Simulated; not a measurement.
# WS2: B on a S site, part 2 of 3

What does B on a S site do to the electrons of WS2? The defect is relaxed in a supercell and its densities are compared with the perfect crystal's.

DFT PBE, scalar-relativistic, plane waves, PAW. The steps go on from the part before.

## Step 4: The neutral defect

The COD entry's cell or inner coordinates are ideal or old and differ from later refinements, so a difference from it is no clean test against experiment.

Input file input.yaml:

```yaml
crystal:
  lattice:
    - [9.54, 0.0, 0.0]
    - [-4.77, 8.261882, 0.0]
    - [0.0, 0.0, 12.5]
  atoms:
    - { symbol: W, position: [0.1112357946, 0.2222912748, 0.2494457025] }
    - { symbol: W, position: [0.111170709, 0.5555907016, 0.249640153] }
    - { symbol: W, position: [0.1111710462, 0.8889292683, 0.249633299] }
    - { symbol: W, position: [0.4446059778, 0.2223627082, 0.2496360128] }
    - { symbol: W, position: [0.444599447, 0.555591293, 0.249641063] }
    - { symbol: W, position: [0.4445732097, 0.8889640132, 0.2496804276] }
    - { symbol: W, position: [0.7779410884, 0.2223649042, 0.2496363201] }
    - { symbol: W, position: [0.7779018592, 0.5556226154, 0.2498034672] }
    - { symbol: W, position: [0.7779400287, 0.8889302919, 0.2496347595] }
    - { symbol: W, position: [0.2252200745, 0.1080119531, 0.7505083194], spin: 0.2 }
    - { symbol: W, position: [0.2254232291, 0.4506237381, 0.7505151097], spin: 0.2 }
    - { symbol: W, position: [0.2204553986, 0.7768932689, 0.7481366382] }
    - { symbol: W, position: [0.5566943346, 0.1131561773, 0.7481068976] }
    - { symbol: W, position: [0.5553431465, 0.4443387513, 0.7485197018] }
    - { symbol: W, position: [0.5566572778, 0.7768796433, 0.7481329716] }
    - { symbol: W, position: [0.8829807226, 0.1080031179, 0.7505106781], spin: 0.2 }
    - { symbol: W, position: [0.8892271619, 0.4443357566, 0.7485293306] }
    - { symbol: W, position: [0.8892704749, 0.7783213421, 0.74856464] }
    - { symbol: B, position: [0.1113724874, 0.222561748, 0.6714783807], spin: 0.2 }
    - { symbol: S, position: [0.1108081137, 0.5530054334, 0.6229823703] }
    - { symbol: S, position: [0.1108025374, 0.8911147761, 0.6229600424] }
    - { symbol: S, position: [0.4423082262, 0.2226964314, 0.622996925] }
    - { symbol: S, position: [0.4424168716, 0.5530016463, 0.622977874] }
    - { symbol: S, position: [0.4445989094, 0.8889706064, 0.6235423586] }
    - { symbol: S, position: [0.7806119159, 0.222709464, 0.6229942184] }
    - { symbol: S, position: [0.7779710507, 0.5557012184, 0.6237514806] }
    - { symbol: S, position: [0.780527028, 0.8911057752, 0.6229605828] }
    - { symbol: S, position: [0.2223242474, 0.1112080978, 0.1241617537] }
    - { symbol: S, position: [0.2223213601, 0.4444624839, 0.1241662035] }
    - { symbol: S, position: [0.222334956, 0.7778361094, 0.1242342258] }
    - { symbol: S, position: [0.5556921835, 0.1111999817, 0.1242310669] }
    - { symbol: S, position: [0.5558564981, 0.4446050651, 0.1243097031] }
    - { symbol: S, position: [0.5556834779, 0.77783687, 0.124235239] }
    - { symbol: S, position: [0.8890644898, 0.1112072777, 0.124163101] }
    - { symbol: S, position: [0.8889281712, 0.4446056806, 0.1243088219] }
    - { symbol: S, position: [0.8889215151, 0.7776642315, 0.1243085606] }
    - { symbol: S, position: [0.1112483446, 0.2222951803, 0.8724303414] }
    - { symbol: S, position: [0.1098353247, 0.5575527283, 0.8749831679] }
    - { symbol: S, position: [0.109875226, 0.8856136835, 0.8750269286] }
    - { symbol: S, position: [0.4478240157, 0.2236184702, 0.8749334592] }
    - { symbol: S, position: [0.4479365348, 0.5575456707, 0.8749823679] }
    - { symbol: S, position: [0.444607213, 0.8889979064, 0.8720303843] }
    - { symbol: S, position: [0.7760099347, 0.2236105591, 0.8749426252] }
    - { symbol: S, position: [0.7779251241, 0.5556401313, 0.8731861661] }
    - { symbol: S, position: [0.7759440768, 0.8856172754, 0.8750296671] }
    - { symbol: S, position: [0.2222208683, 0.1113046883, 0.3750701675] }
    - { symbol: S, position: [0.2222173803, 0.4442554985, 0.3750793003] }
    - { symbol: S, position: [0.2222851421, 0.7778217359, 0.3749989263] }
    - { symbol: S, position: [0.5557161559, 0.1112516036, 0.3750010194] }
    - { symbol: S, position: [0.5556017005, 0.4444726232, 0.3751134999] }
    - { symbol: S, position: [0.5557166826, 0.7778211656, 0.3749999641] }
    - { symbol: S, position: [0.8892658025, 0.1113058778, 0.3750726821] }
    - { symbol: S, position: [0.8890510486, 0.4444739866, 0.3751141685] }
    - { symbol: S, position: [0.8890539277, 0.7779274639, 0.3751048184] }
magnetization:
  spin_polarized: true
basis:
  ecutwfc: 420
  fft_grid_basis: typed
kpoints:
  mp_grid: { grid: [3, 3, 1] }
hamiltonian:
  xc: pbe
  pseudopotentials: { kind: paw }
scf:
  occupations: { method: gaussian, width: 0.05 }
output:
  forces: true
  stress: false
  eigenvalues: true
  bader: true
  write_density: true
  volumetric_format: npy
  populations: true
```

Run with:

```bash
dft run input.yaml --threads 8 --pin off --max-ram 16384MiB --backend cpu --events-out ev --progress --plain --runs-dir out
```

What it wrote:

```text
Warning: RAYON_NUM_THREADS=8 ignored (pool sized by the plan → 8); use --threads N
Engine: dft, aarch64-unknown-linux-gnu
Pseudopotentials: kind: paw
Pseudopotential: W, paw, valence charge 14, recommended cutoff 420 eV (normal), W.paw
Pseudopotential: B, paw, valence charge 3, recommended cutoff 420 eV (normal), B.paw
Pseudopotential: S, paw, valence charge 6, recommended cutoff 420 eV (normal), S.paw
Functional definition: PBE
  parameter kappa = 0.804
  parameter beta = 0.06672455060314922
  exchange = pbe_x(kappa = kappa, mu = beta*pi^2/3)
  correlation = pbe_c(beta = beta)
Crystal: 54 atoms, lattice volume = 985.229 Å³
Basis set: ecut = 420 eV, 19181 PW (Γ), exchange–correlation on 128×128×180 points (8 copies of the dense FFT grid, shifted against one another)
Bands: 287, of which v1, the nominal top of the filled ones, is band 233 counted from 1 (232 counted from 0)
Symmetry: 1 space group operations
Space group: P1 (ITA 1), of the structure as read, at distance tolerance 1.0e-4 Å
Magnetic group: BNS 1.1 (UNI 1), of the structure as read, at distance tolerance 1.0e-4 Å
k-points: 5 of 9 (time reversal used)
Non-local potential: W, projectors of the file, l = 0: 3, l = 1: 2, l = 2: 2, l = 3: 1
Non-local potential: B, projectors of the file, l = 0: 2, l = 1: 2, l = 2: 1
Non-local potential: S, projectors of the file, l = 0: 2, l = 1: 2, l = 2: 2
PAW form: soft (Blöchl's): semilocal exchange-correlation on the pseudo side does not see the compensation charge
PAW one-centre angular grid: W, 590 points (default); XC on 64 Gauss nodes
PAW one-centre angular grid: B, 110 points (default); XC on 64 Gauss nodes
PAW one-centre angular grid: S, 110 points (default); XC on 64 Gauss nodes
Starting moments: Σ|m| = 0.8 μB on 4 of 54 sites
Initial wavefunctions: pseudopotential atomic-orbital guess
Functional: x = pbe(κ = 0.804, μ = 0.2195149727645171), c = pbe(β = 0.06672455060314922)
SCF iter   1: F=—  HF=-218698.324358 eV  |F-HF|=—  |Δ(HF+E_count)|=         —  Δρ=2.48e-2 (↑2.46e-2 ↓2.48e-2)  dr2=3.12e1  dr2_m=2.52e-2  M=0.057 μB ∫|m|=0.151 μB  β_m=0.30  ethr=3.10e-3  ⟨swp⟩=6.0  Hψ=11733  notcnv=0  defer=67
Mixer restart at iter 1: flushing history
preconditioner: auto → Resta (q_TF=auto, 2.407 Å⁻¹)  ε∞=7.0  [insulator: Δε(μ)=0.174 eV  Ē_g=8.658 eV  σ=0.050 eV  W_gap=0.53  n_scr=236 (ndim 8)  ℏωp=21.2 eV  f_vac=0.008  D(μ)=14.63/eV (n_scr^D=72)  ε∞_Penn≈7.0]
spin=Collinear: Resta preconditioning applied to the charge; magnetization (m = ρ↑ − ρ↓) channel mixes plain (no charge-response kernel on spin).
SCF iter   2: F=—  HF=-218696.259098 eV  |F-HF|=—  |Δ(HF+E_count)|=    2.07e0  Δρ=1.63e-2 (↑1.62e-2 ↓1.63e-2)  dr2=1.36e1  dr2_m=1.25e-2  M=0.066 μB ∫|m|=0.137 μB  β_m=0.53  ethr=3.10e-3  ⟨swp⟩=2.0  Hψ=4636  notcnv=0  defer=474
[... 11 lines left out ...]
SCF iter  14: F=—  HF=-218695.035685 eV  |F-HF|=—  |Δ(HF+E_count)|=   6.97e-8  Δρ=7.83e-7 (↑7.83e-7 ↓7.67e-7)  dr2=2.11e-8  dr2_m=3.25e-9  M=0.001 μB ∫|m|=0.001 μB  β_m=0.94  ethr=3.20e-11  ⟨swp⟩=2.0  Hψ=4128  notcnv=0  defer=468
SCF iter  15: F=—  HF=-218695.035685 eV  |F-HF|=—  |Δ(HF+E_count)|=   2.43e-8  Δρ=5.19e-7 (↑4.95e-7 ↓5.19e-7)  dr2=2.32e-8  dr2_m=6.40e-10  M=0.001 μB ∫|m|=0.001 μB  β_m=0.81  ethr=4.53e-12  ⟨swp⟩=9.3  Hψ=13417  notcnv=0
SCF iter  16: F=-218695.035685 eV  HF=-218695.035685 eV  |F-HF|=9.90e-10  |Δ(HF+E_count)|=  4.66e-10  Δρ=2.51e-7 (↑2.51e-7 ↓2.12e-7)  dr2=2.17e-9  dr2_m=3.06e-10  M=0.000 μB ∫|m|=0.000 μB  ethr=4.53e-12  ⟨swp⟩=3.0  Hψ=5745  notcnv=0
SCF 1 converged in 16 iterations: F = -218695.035685 eV  dr2 = 2.17e-9
WARN: the starting moments were not kept: the SCF closed with an absolute magnetisation of 3.9e-4 μB, where they sum to 0.8 μB in size (4 sites). That is at most 0.1 of that sum. Measured as dr2_m measures the in/out step, that magnetisation stands 3.1e-9 eV from none, at or under the dr2_threshold of 1.0e-7 eV: it is no larger than a step whose dr2_m would equal this threshold. The system may hold no moment; this SCF shows only that its start led to no more than that. To try another start: raise the starting moments (crystal.atoms[].spin, magnetization.per_species, magnetization.initial_magnetization, or on a non-collinear deck that types none of these the spinor_matrix: blocks that start its atoms; where the total moment is fixed, keep their sum and leave initial_magnetization as it is; typed ones take the place of any that the run laid by itself, positive ones on a crystal's lanthanoids without a Hubbard term where scf.initial_density.shell_occupations: [] is typed) or, if the notice of its spin-set hold's release reads "site moments contracting" or "site moments show no strong build", lengthen the hold (scf.mixing.spin_hold: { on: { confirm: 4 } }). Each may lead to a state that holds a moment. A second SCF, from the converged charge density, with the starting moments and any scf.initial_density.shell_occupations laid on it anew, would have followed, and was not run: the deck does not ask for one (magnetization.retry_lost_moments is false, the default). To let it run, set magnetization.retry_lost_moments: true and run the deck again, where that key's refused combinations let it; where memory then withholds it, that run's warning says so.
SCF converged after 16 iterations
Magnetization: 0.0004 μB (232.5002 up, 232.4998 down)
Absolute magnetization: 0.0004 μB (∫|ρ↑−ρ↓|, with the PAW one-centre terms)
Spin contamination: 0.0000 ħ² per cell (⟨S²⟩ above its minimum at these occupations)
Per-site moments (μB) at R_I (Å): [(2.632073705275825e-6, 0.9952787041878527), (2.5021677537747545e-6, 0.9956372616118891), (2.510646273670084e-6, 0.9956333374924874), (2.481222573007121e-6, 0.9956199546115454), (2.5044513520957224e-6, 0.995639277852583), (2.272757987458009e-6, 0.995711163756034), (2.479871450264813e-6, 0.9956198426539725), (1.4686584077507427e-6, 0.9956642361797219), (2.5105301654425035e-6, 0.9956330850632843), (1.96503217209485e-5, 0.8786004610897573), (1.7619375716935355e-5, 0.8776031260381322), (8.477171228434908e-6, 0.9932684432791683), (8.225783069291351e-6, 0.9931657304882257), (1.8058087647688012e-5, 0.9942976562081435), (8.474026157864087e-6, 0.9932612782106097), (1.9635224859534673e-5, 0.8785892153780525), (1.8060576481478724e-5, 0.994329093590796), (1.6700948657146293e-5, 0.9944059238864021), (2.2335987438222e-5, 0.8776031260381322), (2.012349915786939e-6, 0.9899044496180289), (2.070435894236312e-6, 0.9896900498241759), (2.026232213954587e-6, 0.9900662072672877), (2.01273446105415e-6, 0.9899119954820068), (2.175158419714354e-6, 0.9981240201220498), (2.026837433818064e-6, 0.990053179399875), (6.910097758076875e-7, 0.9947563366718669), (2.070666952971581e-6, 0.9896991382122776), (4.967433581134498e-7, 0.995294705212119), (5.012414378751794e-7, 0.9952787041878527), (3.2458169811179144e-7, 0.995894250432173), (3.2872500966225383e-7, 0.9959001166196795), (5.977224850329106e-7, 0.9956199546115454), (3.246864538527539e-7, 0.9958943417466289), (4.960820264749973e-7, 0.9952893536246695), (5.980835838362236e-7, 0.9956198426539725), (6.072365376042423e-7, 0.9956330850632843), (1.1137087410018032e-6, 1.000170509526542), (9.903558934663986e-7, 0.9932684432791683), (1.0689811710976854e-6, 0.9933143110193259), (8.83422937606968e-7, 0.9931782354584433), (9.908428167521337e-7, 0.9932612782106097), (1.5599251593008527e-7, 0.9958246389368988), (8.849967064417952e-7, 0.9931657304882257), (1.839857171409176e-6, 0.9942976562081435), (1.0695495651780086e-6, 0.9933003650993361), (4.323851382548445e-7, 0.9959174346025662), (4.440851245471553e-7, 0.9959287951014478), (9.20936278541854e-7, 0.9956977058523363), (9.317360321621224e-7, 0.9956947321295103), (7.017984662259812e-7, 0.9957152453762921), (9.208567382386624e-7, 0.9956965432168828), (4.325180263093335e-7, 0.9959215496065388), (7.035288973238012e-7, 0.9957114134768967), (6.983177087047826e-7, 0.9956983410087569)]
Free energy (F): -218695.035685 eV
Harris-Foulkes:  -218695.035685 eV  (|F-HF|=9.90e-10)
Internal energy: -218695.011684 eV  (E = F + TS)
E sigma→0 (E₀):  -218695.023684 eV
Entropy (-TS):   -0.024001 eV (-0.444 meV/atom)
Fermi energy:    10.858388 eV
--- Per-component energies (eV) ---
  E_band       = -3614.414093
  E_kinetic    = 11928.895866
  E_local      = -32964.436057  (includes V_loc(G=0)·N_el)
  E_nonlocal   = 1017.025802
  E_hartree    = 13125.623120
  E_xc         = -8251.077933
  E_vxc        = -7417.642265  (∫ρ·V_xc dr)
  E_paw        = -175214.673951  (= ΣΔE_a)
  E_vpaw       = -2429.502344  (= ΣTr[D̂ρ^β])
  E_aug_tail   = -0.001075  (compensation charges beyond the density's cutoff)
  E_ewald      = -28336.367456
  E_smearing   = -0.024001  (= −TS)
  E_closure    = -0.000000  (closes the sum)
  Σ components = -218695.035685   (vs F -218695.035685, Δ=0.00e0)
--- Forces (eV/Å), atoms counted from 1 ---
  atom   1  W      0.00008402     0.00003208     0.00322850
  atom   2  W     -0.00289222     0.00099889     0.00090669
  atom   3  W     -0.00079809    -0.00309307     0.00048218
  atom   4  W      0.00192579     0.00196087     0.00067444
  atom   5  W      0.00310423     0.00087085     0.00073093
  atom   6  W     -0.00009437     0.00004912     0.00136512
  atom   7  W     -0.00230586     0.00167248     0.00088240
  atom   8  W     -0.00013268     0.00014328     0.00041779
  atom   9  W      0.00066340    -0.00320338     0.00048994
  atom  10  W     -0.00820544     0.01472239     0.00153390
  atom  11  W     -0.00064025    -0.01691214     0.00382602
  atom  12  W     -0.00938010    -0.00510421    -0.00214470
  atom  13  W     -0.00146420     0.00623545    -0.00191717
  atom  14  W     -0.01326783    -0.00687881    -0.00122877
  atom  15  W      0.00735881    -0.00370573    -0.00095709
  atom  16  W      0.01122211     0.01603656     0.00096119
  atom  17  W      0.01074466    -0.00640587    -0.00217557
  atom  18  W     -0.00040072     0.00737770    -0.00243858
  atom  19  B      0.00064147    -0.00390635    -0.00664818
  atom  20  S      0.00642467     0.00047355    -0.00396079
  atom  21  S      0.00176228     0.00469627    -0.00319296
  atom  22  S     -0.00266629    -0.00396561    -0.00377883
  atom  23  S     -0.00607826     0.00004216    -0.00413891
  atom  24  S     -0.00005179     0.00019649     0.00173710
  atom  25  S      0.00278305    -0.00459337    -0.00352584
  atom  26  S     -0.00012320    -0.00071477     0.00555521
  atom  27  S     -0.00196542     0.00497190    -0.00361345
  atom  28  S      0.00090271    -0.00051193     0.00124459
  atom  29  S      0.00001404     0.00102831     0.00108172
  atom  30  S     -0.00024060     0.00009137    -0.00073023
  atom  31  S     -0.00003067     0.00014613    -0.00068981
  atom  32  S     -0.00030012    -0.00024339     0.00014741
  atom  33  S      0.00026651     0.00001201    -0.00078604
  atom  34  S     -0.00083814    -0.00044021     0.00111438
  atom  35  S      0.00041124    -0.00026373     0.00014537
  atom  36  S      0.00006940     0.00057949     0.00017172
  atom  37  S     -0.00008141    -0.00056857     0.01015050
  atom  38  S      0.00992504     0.00064679     0.00216836
  atom  39  S      0.00501548     0.00801863     0.00191471
  atom  40  S     -0.00423548    -0.00800837     0.00269500
  atom  41  S     -0.00900761     0.00035631     0.00163286
  atom  42  S      0.00071616    -0.00112864     0.00120072
  atom  43  S      0.00365307    -0.00719438     0.00278156
  atom  44  S      0.00073567    -0.00098244    -0.00813693
  atom  45  S     -0.00372960     0.00656780     0.00165373
  atom  46  S     -0.00026056     0.00034947    -0.00161357
  atom  47  S     -0.00000633    -0.00019198    -0.00215075
  atom  48  S     -0.00005982    -0.00036927     0.00103834
  atom  49  S      0.00014738     0.00015599     0.00098997
  atom  50  S     -0.00067302    -0.00039209     0.00055853
  atom  51  S      0.00012243    -0.00028579     0.00102914
  atom  52  S      0.00029022     0.00033474    -0.00188902
  atom  53  S      0.00083606    -0.00039456     0.00048553
  atom  54  S      0.00011018     0.00069104     0.00074475
  max |Σ_I F_I| component: 2.31e-5 eV/Å
--- Band table (eV; the first three rows and the last of 10) ---
[... 4 lines left out ...]
--- Löwdin populations: 54 sites ---
  site symbol       q [e]    m [muB]
     0      W     13.5282     0.0000
     1      W     13.5279     0.0000
     2      W     13.5279     0.0000
     3      W     13.5279     0.0000
     4      W     13.5279     0.0000
     5      W     13.5281     0.0000
     6      W     13.5279     0.0000
     7      W     13.5293     0.0000
     8      W     13.5279     0.0000
     9      W     13.5021     0.0000
    10      W     13.5027     0.0000
    11      W     13.5306     0.0000
    12      W     13.5305     0.0000
    13      W     13.5189     0.0000
    14      W     13.5306     0.0000
    15      W     13.5021     0.0000
    16      W     13.5189     0.0000
    17      W     13.5196     0.0000
    18      B      3.5159     0.0000
    19      S      6.1118     0.0000
    20      S      6.1119     0.0000
    21      S      6.1122     0.0000
    22      S      6.1118     0.0000
    23      S      6.1291     0.0000
    24      S      6.1122     0.0000
    25      S      6.1197     0.0000
    26      S      6.1118     0.0000
    27      S      6.1102     0.0000
    28      S      6.1102     0.0000
    29      S      6.1090     0.0000
    30      S      6.1090     0.0000
    31      S      6.1078     0.0000
    32      S      6.1090     0.0000
    33      S      6.1102     0.0000
    34      S      6.1078     0.0000
    35      S      6.1078     0.0000
    36      S      6.0542     0.0000
    37      S      6.1273     0.0000
    38      S      6.1270     0.0000
    39      S      6.1273     0.0000
    40      S      6.1273     0.0000
    41      S      6.1222     0.0000
    42      S      6.1273     0.0000
    43      S      6.1133     0.0000
    44      S      6.1270     0.0000
    45      S      6.1113     0.0000
    46      S      6.1113     0.0000
    47      S      6.1077     0.0000
    48      S      6.1077     0.0000
    49      S      6.1083     0.0000
    50      S      6.1077     0.0000
    51      S      6.1113     0.0000
    52      S      6.1083     0.0000
    53      S      6.1083     0.0000
  spilling = 0.008902 (of n_electrons = 465.000000)
--- Bader charges: 54 sites ---
  site symbol  charge [e]  shift [e]    m [muB]
     0      W      1.3815     0.0049     0.0000
     1      W      1.3804     0.0049     0.0000
     2      W      1.3804     0.0049     0.0000
     3      W      1.3805     0.0049     0.0000
     4      W      1.3804     0.0049     0.0000
     5      W      1.3811     0.0049     0.0000
     6      W      1.3804     0.0049     0.0000
     7      W      1.3802     0.0049     0.0000
     8      W      1.3804     0.0049     0.0000
     9      W      1.2845     0.0052     0.0000
    10      W      1.2837     0.0052     0.0000
    11      W      1.3729     0.0048     0.0000
    12      W      1.3733     0.0048     0.0000
    13      W      1.3844     0.0049     0.0000
    14      W      1.3728     0.0048     0.0000
    15      W      1.2845     0.0052     0.0000
    16      W      1.3844     0.0049     0.0000
    17      W      1.3833     0.0049     0.0000
    18      B     -0.4086     0.0037     0.0000
    19      S     -0.7019     0.0024     0.0000
    20      S     -0.7020     0.0024     0.0000
    21      S     -0.7022     0.0024     0.0000
    22      S     -0.7019     0.0024     0.0000
    23      S     -0.7007     0.0024     0.0000
    24      S     -0.7022     0.0024     0.0000
    25      S     -0.6940     0.0025     0.0000
    26      S     -0.7020     0.0024     0.0000
    27      S     -0.6835     0.0024     0.0000
    28      S     -0.6835     0.0024     0.0000
    29      S     -0.6817     0.0024     0.0000
    30      S     -0.6817     0.0024     0.0000
    31      S     -0.6815     0.0024     0.0000
    32      S     -0.6817     0.0024     0.0000
    33      S     -0.6835     0.0024     0.0000
    34      S     -0.6815     0.0024     0.0000
    35      S     -0.6815     0.0024     0.0000
    36      S     -0.6493     0.0022     0.0000
    37      S     -0.7031     0.0024     0.0000
    38      S     -0.7028     0.0024     0.0000
    39      S     -0.7031     0.0024     0.0000
    40      S     -0.7030     0.0024     0.0000
    41      S     -0.6929     0.0024     0.0000
    42      S     -0.7031     0.0024     0.0000
    43      S     -0.6866     0.0025     0.0000
    44      S     -0.7028     0.0024     0.0000
    45      S     -0.6857     0.0024     0.0000
    46      S     -0.6857     0.0024     0.0000
    47      S     -0.6815     0.0024     0.0000
    48      S     -0.6815     0.0024     0.0000
    49      S     -0.6817     0.0024     0.0000
    50      S     -0.6815     0.0024     0.0000
    51      S     -0.6857     0.0024     0.0000
    52      S     -0.6817     0.0024     0.0000
    53      S     -0.6817     0.0024     0.0000
  estimated error of the sums over rays = 4.6e-4 e
```

It took 6.7 min on 8 threads of Arm Neoverse N1, shared host; peak memory 9.7 GiB.

Density of the defect cell less that of the perfect one in a lattice plane of the grid's cell (edges 9.54 and 12.50 Å, at 0.222 of the third edge), which holds W and B and S.

Ten even steps from '0' (-0.89 e/Å³) to '9' (0.16 e/Å³):
```
887888888888888888
889888888888888888
887888888888888888
888888888888888888
899977888889888887
997998888888888888
635368889888889888
602058887888887888
752578888888888888
887888888888888888
888888888888888888
888888888888888888
888888888888888888
887888888888888888
888888888888888888
889888888888888888
888888888888888888
888888888888888888
888888888888888888
888888888888888888
```
Columns run along the first of these edges and rows up along the second, over one cell in 18 and 20 even steps from the bottom left corner. Atoms in the plane (fractional): W at (0.11, 0.25), W at (0.44, 0.25), W at (0.78, 0.25), B at (0.11, 0.67), S at (0.44, 0.62), S at (0.78, 0.62), S at (0.11, 0.87), S at (0.45, 0.87), S at (0.78, 0.87).

(Continued in part 3 of 3.)
